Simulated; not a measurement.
# GeH₂+ (doublet): from Hartree-Fock to the top rungs at distance Ge1–H2 = 1.552 Å, aug-cc-pVDZ

How much of the correlation energy of GeH₂+ (doublet) does each wave-function method recover here?

Method: aug-cc-pVDZ, core rule «outside noble gas», up to 14 orbitals frozen; program: unnamed code, Gaussian basis.

Plan: UHF; CCSD(T) on ROHF; CCSD(T) on UHF; BCCD(T) on ROHF; CISD; CCSDT(Q) on ROHF; CCSDT(Q) on UHF; CASSCF and MRCISD+Q, 3 electrons in 3 orbitals; CASSCF and NEVPT2, 3 electrons in 3 orbitals; CASSCF and MRCISD+Q, 5 electrons in 6 orbitals; CASSCF and NEVPT2, 5 electrons in 6 orbitals; Full CI.

20 further runs of the same task are left out: 2 for a known fault of the program, 15 that didn't finish, 3 set aside as unsound or not needed.

## (1) What is computed

The geometry derives from a PBE0/def2-TZVP stationary point (not a proven minimum). One bond is set to the value named and the two fragments are kept rigid. No spin-orbit coupling is included. The filled d shell of Ge may be among the frozen orbitals whatever the setting's name suggests; the logs give the count.

3 atoms, charge 1, spin multiplicity 2.

Atoms are counted from 1 here; the program's logs count them from 0.

Bond lengths: Ge1–H2 1.552 Å, Ge1–H3 1.552 Å. Angles: H2–Ge1–H3 120.9°.

In the tables R marks a restricted open-shell determinant and U an unrestricted one; 'pair' is the active space of 3 electrons in 3 orbitals; 'valence' is the active space of 5 electrons in 6 orbitals; energies count from the table's Hartree-Fock row.

## (2) UHF

The input, in.yaml:

```yaml
crystal:
  periodic: [false, false, false]
  atoms:
    - {symbol: Ge, position_ang: [0.000000, -0.020660, 0.000000]}
    - {symbol: H, position_ang: [0.000000, 0.744460, -1.349862]}
    - {symbol: H, position_ang: [0.000000, 0.744460, 1.349862]}
basis:
  gaussian: {orbitals: aug-cc-pVDZ}
total_charge: 1
magnetization: {spin_polarized: true, initial_magnetization: 1}
hamiltonian: {xc: hf}
output: {orbitals: {seedname: orbitals}}
```

Run with:

```
$ dft run in.yaml --threads 1 --pin off --events-out ev --progress --plain --max-ram 2393MiB
```

Output:

```text
Functional definition: HF
  name "HF"
  cite "Fock, Z. Phys. 61, 126 (1930) doi:10.1007/BF01340294"
  parent pbe
  exchange = exact_x
  correlation = 0
576 factors; integrals over basis functions are off by at most 6.7e-4 eV
mean field evaluation 1: about -56494.5156 eV, gradient 6.2e0 eV
mean field evaluation 2: about -56494.5153 eV, gradient 6.2e0 eV
mean field evaluation 4: about -56495.0201 eV, gradient 4.8e-1 eV
mean field evaluation 8: about -56495.0256 eV, gradient 5.8e-4 eV
mean field -56495.02561651 eV, -2076.1538977029 hartree, gradient 6.3e-6 eV, S^2 0.757571; 0 other end points of the search recorded, 0 dependent functions left out
reference -56495.02561651 eV, -2076.1538977029 hartree; 17, 16 occupied and 37, 38 virtual orbitals, 576 factors
Total energy: -56495.02561651 eV, -2076.1538977029 hartree
```

Wall time 1.9 s (1 thread of AMD EPYC, shared host).

From the report: ⟨S²⟩ of the determinant 0.758 (pure doublet: 0.75).

## (3) CCSD(T) on ROHF

Changes to in.yaml since step 2:

```diff
@@ -9,4 +9,3 @@
 total_charge: 1
-magnetization: {spin_polarized: true, initial_magnetization: 1}
-hamiltonian: {xc: hf}
-output: {orbitals: {seedname: orbitals}}
+magnetization: {spin_polarized: false, initial_magnetization: 1}
+correlation: {method: ccsd_t, electrons: outside_noble_gas}
```

Launched as before.

Output:

```text
Functional definition: HF
  name "HF"
  cite "Fock, Z. Phys. 61, 126 (1930) doi:10.1007/BF01340294"
  parent pbe
  exchange = exact_x
  correlation = 0
576 factors; integrals over basis functions are off by at most 6.7e-4 eV
mean field evaluation 1: about -56494.5090 eV, gradient 7.0e0 eV
mean field evaluation 2: about -56494.5086 eV, gradient 7.0e0 eV
mean field evaluation 4: about -56494.9617 eV, gradient 5.1e-1 eV
mean field evaluation 8: about -56494.9659 eV, gradient 3.2e-4 eV
mean field evaluation 16: about -56494.9659 eV, gradient 1.6e-6 eV
mean field evaluation 32: about -56492.6971 eV, gradient 2.2e-2 eV
mean field -56494.96593245 eV, -2076.1517043544 hartree, gradient 1.6e-6 eV, S^2 0.750000; 1 other end points of the search recorded, 0 dependent functions left out
determinant -56494.96593245 eV, -2076.1517043544 hartree, with singles and doubles -56497.24675867 eV, -2076.2355231719 hartree
determinant -56492.69710349 eV, -2076.0683264279 hartree, with singles and doubles -56495.32409465 eV, -2076.1648665722 hartree
14 core orbitals not correlated: weight in the atoms' cores, before any rotation towards them, 1.000 or more for the frozen orbitals, at most 0.000 for the correlated occupied ones
reference -56494.96593245 eV, -2076.1517043544 hartree; 3, 2 occupied and 37, 38 virtual orbitals, 576 factors
second order -1.68260600 eV of doubles, -0.02976758 eV of singles
cycle   1  -2.26550258 eV  change   -9.0e-2 eV  update   1.5e-2
cycle   2  -2.27136295 eV  change   -5.9e-3 eV  update   4.9e-3
cycle   3  -2.27450935 eV  change   -3.1e-3 eV  update   1.5e-3
cycle   4  -2.27532317 eV  change   -8.1e-4 eV  update   4.7e-4
cycle   5  -2.27556767 eV  change   -2.4e-4 eV  update   2.0e-4
cycle   6  -2.27564492 eV  change   -7.7e-5 eV  update   7.1e-5
cycle   7  -2.27565870 eV  change   -1.4e-5 eV  update   2.3e-5
cycle   8  -2.27565629 eV  change    2.4e-6 eV  update   6.9e-6
cycle   9  -2.27565480 eV  change    1.5e-6 eV  update   2.4e-6
perturbative correction -0.04042476 eV, -0.0014855825 hartree
Total energy: -56497.28201201 eV, -2076.2368187082 hartree
```

Run time: 5.5 s. Hardware: 1 thread of AMD EPYC, shared host.

From the report: correlation -2.3161 eV; T1 0.021; largest double amplitude 0.05.

## (4) CCSD(T) on UHF

Changes to in.yaml since step 3:

```diff
@@ -9,3 +9,3 @@
 total_charge: 1
-magnetization: {spin_polarized: false, initial_magnetization: 1}
+magnetization: {spin_polarized: true, initial_magnetization: 1}
 correlation: {method: ccsd_t, electrons: outside_noble_gas}
```

Launched as before.

Output:

```text
Functional definition: HF
  name "HF"
  cite "Fock, Z. Phys. 61, 126 (1930) doi:10.1007/BF01340294"
  parent pbe
  exchange = exact_x
  correlation = 0
576 factors; integrals over basis functions are off by at most 6.7e-4 eV
mean field evaluation 1: about -56494.5156 eV, gradient 6.2e0 eV
mean field evaluation 2: about -56494.5153 eV, gradient 6.2e0 eV
mean field evaluation 4: about -56495.0201 eV, gradient 4.8e-1 eV
mean field evaluation 8: about -56495.0256 eV, gradient 5.8e-4 eV
mean field evaluation 16: about -56495.0256 eV, gradient 1.5e-6 eV
mean field evaluation 32: about -56492.8577 eV, gradient 6.3e-2 eV
mean field -56495.02561651 eV, -2076.1538977029 hartree, gradient 1.5e-6 eV, S^2 0.757571; 1 other end points of the search recorded, 0 dependent functions left out
determinant -56495.02561651 eV, -2076.1538977029 hartree, with singles and doubles -56497.25437284 eV, -2076.2358029875 hartree
determinant -56492.85771533 eV, -2076.0742288041 hartree, with singles and doubles -56495.32236928 eV, -2076.1648031662 hartree
14 core orbitals not correlated: weight in the atoms' cores, before any rotation towards them, 1.000 or more for the frozen orbitals, at most 0.000 for the correlated occupied ones
reference -56495.02561651 eV, -2076.1538977029 hartree; 3, 2 occupied and 37, 38 virtual orbitals, 576 factors
second order -1.66274633 eV of doubles, -0.00000000 eV of singles
cycle   1  -2.21313425 eV  change   -8.4e-2 eV  update   1.4e-2
cycle   2  -2.21827067 eV  change   -5.1e-3 eV  update   4.7e-3
cycle   3  -2.22115351 eV  change   -2.9e-3 eV  update   1.4e-3
cycle   4  -2.22190945 eV  change   -7.6e-4 eV  update   4.3e-4
cycle   5  -2.22211049 eV  change   -2.0e-4 eV  update   1.7e-4
cycle   6  -2.22216806 eV  change   -5.8e-5 eV  update   6.1e-5
cycle   7  -2.22217867 eV  change   -1.1e-5 eV  update   2.0e-5
cycle   8  -2.22217782 eV  change    8.5e-7 eV  update   6.1e-6
perturbative correction -0.03900595 eV, -0.0014334420 hartree
Total energy: -56497.28680027 eV, -2076.2369946736 hartree
```

It took 7 s on 1 thread of AMD EPYC, shared host.

From the report: ⟨S²⟩ of the determinant 0.758 (pure doublet: 0.75); correlation -2.2612 eV; T1 0.014; largest double amplitude 0.05.

## (5) BCCD(T) on ROHF

Changes to in.yaml since step 4:

```diff
@@ -9,3 +9,3 @@
 total_charge: 1
-magnetization: {spin_polarized: true, initial_magnetization: 1}
-correlation: {method: ccsd_t, electrons: outside_noble_gas}
+magnetization: {spin_polarized: false, initial_magnetization: 1}
+correlation: {method: bccd_t, electrons: outside_noble_gas}
```

Same command.

Output:

```text
Functional definition: HF
  name "HF"
  cite "Fock, Z. Phys. 61, 126 (1930) doi:10.1007/BF01340294"
  parent pbe
  exchange = exact_x
  correlation = 0
576 factors; integrals over basis functions are off by at most 6.7e-4 eV
mean field evaluation 1: about -56494.5090 eV, gradient 7.0e0 eV
mean field evaluation 2: about -56494.5086 eV, gradient 7.0e0 eV
mean field evaluation 4: about -56494.9617 eV, gradient 5.1e-1 eV
mean field evaluation 8: about -56494.9659 eV, gradient 3.2e-4 eV
mean field evaluation 16: about -56494.9659 eV, gradient 1.6e-6 eV
mean field evaluation 32: about -56492.6971 eV, gradient 2.2e-2 eV
mean field -56494.96593245 eV, -2076.1517043544 hartree, gradient 1.6e-6 eV, S^2 0.750000; 1 other end points of the search recorded, 0 dependent functions left out
determinant -56494.96593245 eV, -2076.1517043544 hartree, with singles and doubles -56497.24675867 eV, -2076.2355231719 hartree
determinant -56492.69710349 eV, -2076.0683264279 hartree, with singles and doubles -56495.32409465 eV, -2076.1648665722 hartree
14 core orbitals not correlated: weight in the atoms' cores, before any rotation towards them, 1.000 or more for the frozen orbitals, at most 0.000 for the correlated occupied ones
reference -56494.96593245 eV, -2076.1517043544 hartree; 3, 2 occupied and 37, 38 virtual orbitals, 576 factors
second order -1.68260600 eV of doubles, -0.02976758 eV of singles
cycle   1  -2.26868670 eV  change   -9.4e-2 eV  update   1.5e-2
cycle   2  -2.27280601 eV  change   -4.1e-3 eV  update   5.2e-3
cycle   3  -2.27508196 eV  change   -2.3e-3 eV  update   1.7e-3
cycle   4  -2.27570507 eV  change   -6.2e-4 eV  update   6.5e-4
cycle   5  -2.27577774 eV  change   -7.3e-5 eV  update   2.6e-4
cycle   6  -2.27580208 eV  change   -2.4e-5 eV  update   8.4e-5
cycle   7  -2.27580845 eV  change   -6.4e-6 eV  update   2.7e-5
cycle   8  -2.27580402 eV  change    4.4e-6 eV  update   8.7e-6
cycle   9  -2.27580303 eV  change    9.9e-7 eV  update   3.0e-6
perturbative correction -0.04063984 eV, -0.0014934866 hartree
Total energy: -56497.28237532 eV, -2076.2368320597 hartree
```

Run time: 9 s. Hardware: 1 thread of AMD EPYC, shared host.

From the report: correlation -2.3164 eV; largest double amplitude 0.05.

## (6) CISD

Changes to in.yaml since step 5:

```diff
@@ -10,2 +10,2 @@
 magnetization: {spin_polarized: false, initial_magnetization: 1}
-correlation: {method: bccd_t, electrons: outside_noble_gas}
+correlation: {active_space: {ras: {orbitals: [2, 1, 37], electrons: 5, max_holes: 2, max_particles: 2}, fixed_orbitals: true}}
```

Launched as before.

Output:

```text
Functional definition: HF
  name "HF"
  cite "Fock, Z. Phys. 61, 126 (1930) doi:10.1007/BF01340294"
  parent pbe
  exchange = exact_x
  correlation = 0
576 factors; integrals over basis functions are off by at most 6.7e-4 eV
mean field evaluation 1: about -56494.5090 eV, gradient 7.0e0 eV
mean field evaluation 2: about -56494.5086 eV, gradient 7.0e0 eV
mean field evaluation 4: about -56494.9617 eV, gradient 5.1e-1 eV
mean field evaluation 8: about -56494.9659 eV, gradient 3.2e-4 eV
mean field -56494.96593245 eV, -2076.1517043544 hartree, gradient 1.6e-6 eV, S^2 0.750000; 0 other end points of the search recorded, 0 dependent functions left out
reference -56494.96593245 eV, -2076.1517043544 hartree; 17, 16 occupied and 37, 38 virtual orbitals, 576 factors
state -56497.19268522 eV, -2076.2335360091 hartree
Total energy: -56497.19268522 eV, -2076.2335360091 hartree
```

Run time: 4.2 s. Hardware: 1 thread of AMD EPYC, shared host.

From the report: 4,461 determinants.

## (7) CCSDT(Q) on ROHF

Changes to in.yaml since step 6:

```diff
@@ -10,2 +10,2 @@
 magnetization: {spin_polarized: false, initial_magnetization: 1}
-correlation: {active_space: {ras: {orbitals: [2, 1, 37], electrons: 5, max_holes: 2, max_particles: 2}, fixed_orbitals: true}}
+correlation: {method: ccsdt_q, electrons: outside_noble_gas}
```

Launched as before.

Output:

```text
Functional definition: HF
  name "HF"
  cite "Fock, Z. Phys. 61, 126 (1930) doi:10.1007/BF01340294"
  parent pbe
  exchange = exact_x
  correlation = 0
939 factors; integrals over basis functions are off by at most 1.1e-7 eV
mean field evaluation 1: about -56494.5085 eV, gradient 7.0e0 eV
mean field evaluation 2: about -56494.5087 eV, gradient 7.0e0 eV
mean field evaluation 4: about -56494.9622 eV, gradient 5.1e-1 eV
mean field evaluation 8: about -56494.9660 eV, gradient 3.2e-4 eV
mean field evaluation 16: about -56494.9660 eV, gradient 1.4e-6 eV
mean field evaluation 32: about -56492.6972 eV, gradient 3.2e-3 eV
mean field -56494.96598583 eV, -2076.1517063158 hartree, gradient 1.4e-6 eV, S^2 0.750000; 1 other end points of the search recorded, 0 dependent functions left out
determinant -56494.96598583 eV, -2076.1517063158 hartree, with singles and doubles -56497.24681632 eV, -2076.2355252905 hartree
determinant -56492.69715507 eV, -2076.0683283233 hartree, with singles and doubles -56495.32415145 eV, -2076.1648686597 hartree
14 core orbitals not correlated: weight in the atoms' cores, before any rotation towards them, 1.000 or more for the frozen orbitals, at most 0.000 for the correlated occupied ones
reference -56494.96598583 eV, -2076.1517063158 hartree; 3, 2 occupied and 37, 38 virtual orbitals, 939 factors
second order -1.68261428 eV of doubles, -0.02976765 eV of singles
cycle   1  -2.09637198 eV  change   -3.8e-1 eV  update   5.3e-2
cycle   2  -2.30974361 eV  change   -2.1e-1 eV  update   2.5e-2
cycle   3  -2.32706353 eV  change   -1.7e-2 eV  update   8.2e-3
cycle   4  -2.33139622 eV  change   -4.3e-3 eV  update   3.0e-3
cycle   5  -2.33057955 eV  change    8.2e-4 eV  update   1.1e-3
cycle   6  -2.33037854 eV  change    2.0e-4 eV  update   3.8e-4
cycle   7  -2.33057888 eV  change   -2.0e-4 eV  update   1.4e-4
cycle   8  -2.33058352 eV  change   -4.6e-6 eV  update   5.2e-5
cycle   9  -2.33055465 eV  change    2.9e-5 eV  update   2.0e-5
cycle  10  -2.33055990 eV  change   -5.3e-6 eV  update   6.9e-6
cycle  11  -2.33056115 eV  change   -1.2e-6 eV  update   2.4e-6
cycle  12  -2.33056102 eV  change    1.3e-7 eV  update   8.7e-7
cycle  13  -2.33056037 eV  change    6.4e-7 eV  update   3.7e-7
cycle  14  -2.33056014 eV  change    2.3e-7 eV  update   1.3e-7
perturbative correction -0.00056290 eV, -0.0000206863 hartree
Total energy: -56497.29710887 eV, -2076.2373735075 hartree
```

Run time: 40 s. Hardware: 1 thread of AMD EPYC, shared host; peak memory 0.26 GiB.

From the report: correlation -2.3311 eV; T1 0.022; largest double amplitude 0.06.

## (8) CCSDT(Q) on UHF

Changes to in.yaml since step 7:

```diff
@@ -9,3 +9,3 @@
 total_charge: 1
-magnetization: {spin_polarized: false, initial_magnetization: 1}
+magnetization: {spin_polarized: true, initial_magnetization: 1}
 correlation: {method: ccsdt_q, electrons: outside_noble_gas}
```

Same command.

Output:

```text
Functional definition: HF
  name "HF"
  cite "Fock, Z. Phys. 61, 126 (1930) doi:10.1007/BF01340294"
  parent pbe
  exchange = exact_x
  correlation = 0
939 factors; integrals over basis functions are off by at most 1.1e-7 eV
mean field evaluation 1: about -56494.5151 eV, gradient 6.2e0 eV
mean field evaluation 2: about -56494.5154 eV, gradient 6.2e0 eV
mean field evaluation 4: about -56495.0203 eV, gradient 4.8e-1 eV
mean field evaluation 8: about -56495.0257 eV, gradient 5.8e-4 eV
mean field evaluation 16: about -56495.0257 eV, gradient 1.4e-6 eV
mean field evaluation 32: about -56492.8577 eV, gradient 6.3e-2 eV
mean field -56495.02567017 eV, -2076.1538996750 hartree, gradient 1.4e-6 eV, S^2 0.757571; 1 other end points of the search recorded, 0 dependent functions left out
determinant -56495.02567017 eV, -2076.1538996750 hartree, with singles and doubles -56497.25443057 eV, -2076.2358051090 hartree
determinant -56492.85776737 eV, -2076.0742307166 hartree, with singles and doubles -56495.32242643 eV, -2076.1648052664 hartree
14 core orbitals not correlated: weight in the atoms' cores, before any rotation towards them, 1.000 or more for the frozen orbitals, at most 0.000 for the correlated occupied ones
reference -56495.02567017 eV, -2076.1538996750 hartree; 3, 2 occupied and 37, 38 virtual orbitals, 939 factors
second order -1.66275433 eV of doubles, -0.00000000 eV of singles
cycle   1  -2.04243139 eV  change   -3.8e-1 eV  update   5.3e-2
cycle   2  -2.25632737 eV  change   -2.1e-1 eV  update   2.4e-2
cycle   3  -2.27188183 eV  change   -1.6e-2 eV  update   7.4e-3
cycle   4  -2.27593614 eV  change   -4.1e-3 eV  update   2.8e-3
cycle   5  -2.27551502 eV  change    4.2e-4 eV  update   1.1e-3
cycle   6  -2.27540509 eV  change    1.1e-4 eV  update   3.7e-4
cycle   7  -2.27558784 eV  change   -1.8e-4 eV  update   1.3e-4
cycle   8  -2.27559253 eV  change   -4.7e-6 eV  update   4.5e-5
cycle   9  -2.27556613 eV  change    2.6e-5 eV  update   1.7e-5
cycle  10  -2.27556986 eV  change   -3.7e-6 eV  update   6.9e-6
cycle  11  -2.27557086 eV  change   -9.9e-7 eV  update   2.5e-6
cycle  12  -2.27557082 eV  change    3.8e-8 eV  update   8.5e-7
cycle  13  -2.27557016 eV  change    6.6e-7 eV  update   3.4e-7
cycle  14  -2.27556996 eV  change    2.0e-7 eV  update   1.2e-7
perturbative correction -0.00056986 eV, -0.0000209420 hartree
Total energy: -56497.30180999 eV, -2076.2375462705 hartree
```

Run time: 36 s. Hardware: 1 thread of AMD EPYC, shared host.

From the report: ⟨S²⟩ of the determinant 0.758 (pure doublet: 0.75); correlation -2.2761 eV; T1 0.015; largest double amplitude 0.06.

## (9) CASSCF and MRCISD+Q, 3 electrons in 3 orbitals

Changes to in.yaml since step 8:

```diff
@@ -9,3 +9,3 @@
 total_charge: 1
-magnetization: {spin_polarized: true, initial_magnetization: 1}
-correlation: {method: ccsdt_q, electrons: outside_noble_gas}
+magnetization: {spin_polarized: false, initial_magnetization: 1}
+correlation: {method: fic_mrcisd_q, electrons: outside_noble_gas, active_space: {window: {electrons: 3, orbitals: 3}}}
```

Launched as before.

Output:

```text
Functional definition: HF
  name "HF"
  cite "Fock, Z. Phys. 61, 126 (1930) doi:10.1007/BF01340294"
  parent pbe
  exchange = exact_x
  correlation = 0
576 factors; integrals over basis functions are off by at most 6.7e-4 eV
mean field evaluation 1: about -56494.5090 eV, gradient 7.0e0 eV
mean field evaluation 2: about -56494.5086 eV, gradient 7.0e0 eV
mean field evaluation 4: about -56494.9617 eV, gradient 5.1e-1 eV
mean field evaluation 8: about -56494.9659 eV, gradient 3.2e-4 eV
mean field -56494.96593245 eV, -2076.1517043544 hartree, gradient 1.6e-6 eV, S^2 0.750000; 0 other end points of the search recorded, 0 dependent functions left out
reference -56494.96593245 eV, -2076.1517043544 hartree; 17, 16 occupied and 37, 38 virtual orbitals, 576 factors
state -56495.39312086 eV, -2076.1674032388 hartree
contracted CI cycle   1: correlation 0.00000000 eV, 0.0000000000 hartree, residual 9.61e0 eV
contracted CI cycle   2: correlation -1.73675005 eV, -0.0638243873 hartree, residual 1.92e0 eV
contracted CI cycle   3: correlation -1.82092247 eV, -0.0669176666 hartree, residual 6.23e-1 eV
contracted CI cycle   4: correlation -1.82992419 eV, -0.0672484736 hartree, residual 2.18e-1 eV
contracted CI cycle   5: correlation -1.83096496 eV, -0.0672867211 hartree, residual 7.47e-2 eV
contracted CI cycle   6: correlation -1.83109664 eV, -0.0672915604 hartree, residual 2.89e-2 eV
contracted CI cycle   7: correlation -1.83111429 eV, -0.0672922090 hartree, residual 1.07e-2 eV
contracted CI cycle   8: correlation -1.83111668 eV, -0.0672922967 hartree, residual 3.87e-3 eV
contracted CI cycle   9: correlation -1.83111700 eV, -0.0672923087 hartree, residual 1.24e-3 eV
contracted CI cycle  10: correlation -1.83111704 eV, -0.0672923099 hartree, residual 4.32e-4 eV
state -56495.39312086 eV, -2076.1674032388 hartree; corrected -56497.31353273 eV, -2076.2379770733 hartree
Total energy: -56497.31353273 eV, -2076.2379770733 hartree
```

It took 9 s on 1 thread of AMD EPYC, shared host.

From the report: 9 determinants; active occupations 1.98, 1.00, 0.02.

## (10) CASSCF and NEVPT2, 3 electrons in 3 orbitals

Changes to in.yaml since step 9:

```diff
@@ -10,2 +10,2 @@
 magnetization: {spin_polarized: false, initial_magnetization: 1}
-correlation: {method: fic_mrcisd_q, electrons: outside_noble_gas, active_space: {window: {electrons: 3, orbitals: 3}}}
+correlation: {method: sc_nevpt2, electrons: outside_noble_gas, active_space: {window: {electrons: 3, orbitals: 3}}}
```

The command is unchanged.

Output:

```text
Functional definition: HF
  name "HF"
  cite "Fock, Z. Phys. 61, 126 (1930) doi:10.1007/BF01340294"
  parent pbe
  exchange = exact_x
  correlation = 0
576 factors; integrals over basis functions are off by at most 6.7e-4 eV
mean field evaluation 1: about -56494.5090 eV, gradient 7.0e0 eV
mean field evaluation 2: about -56494.5086 eV, gradient 7.0e0 eV
mean field evaluation 4: about -56494.9617 eV, gradient 5.1e-1 eV
mean field evaluation 8: about -56494.9659 eV, gradient 3.2e-4 eV
mean field -56494.96593245 eV, -2076.1517043544 hartree, gradient 1.6e-6 eV, S^2 0.750000; 0 other end points of the search recorded, 0 dependent functions left out
reference -56494.96593245 eV, -2076.1517043544 hartree; 17, 16 occupied and 37, 38 virtual orbitals, 576 factors
state -56495.39312086 eV, -2076.1674032388 hartree
state -56495.39312086 eV, -2076.1674032388 hartree; corrected -56496.70944431 eV, -2076.2157772333 hartree
Total energy: -56496.70944431 eV, -2076.2157772333 hartree
```

It took 8.1 s on 1 thread of AMD EPYC, shared host.

From the report: 9 determinants; active occupations 1.98, 1.00, 0.02.

[end of part 1 of 2]
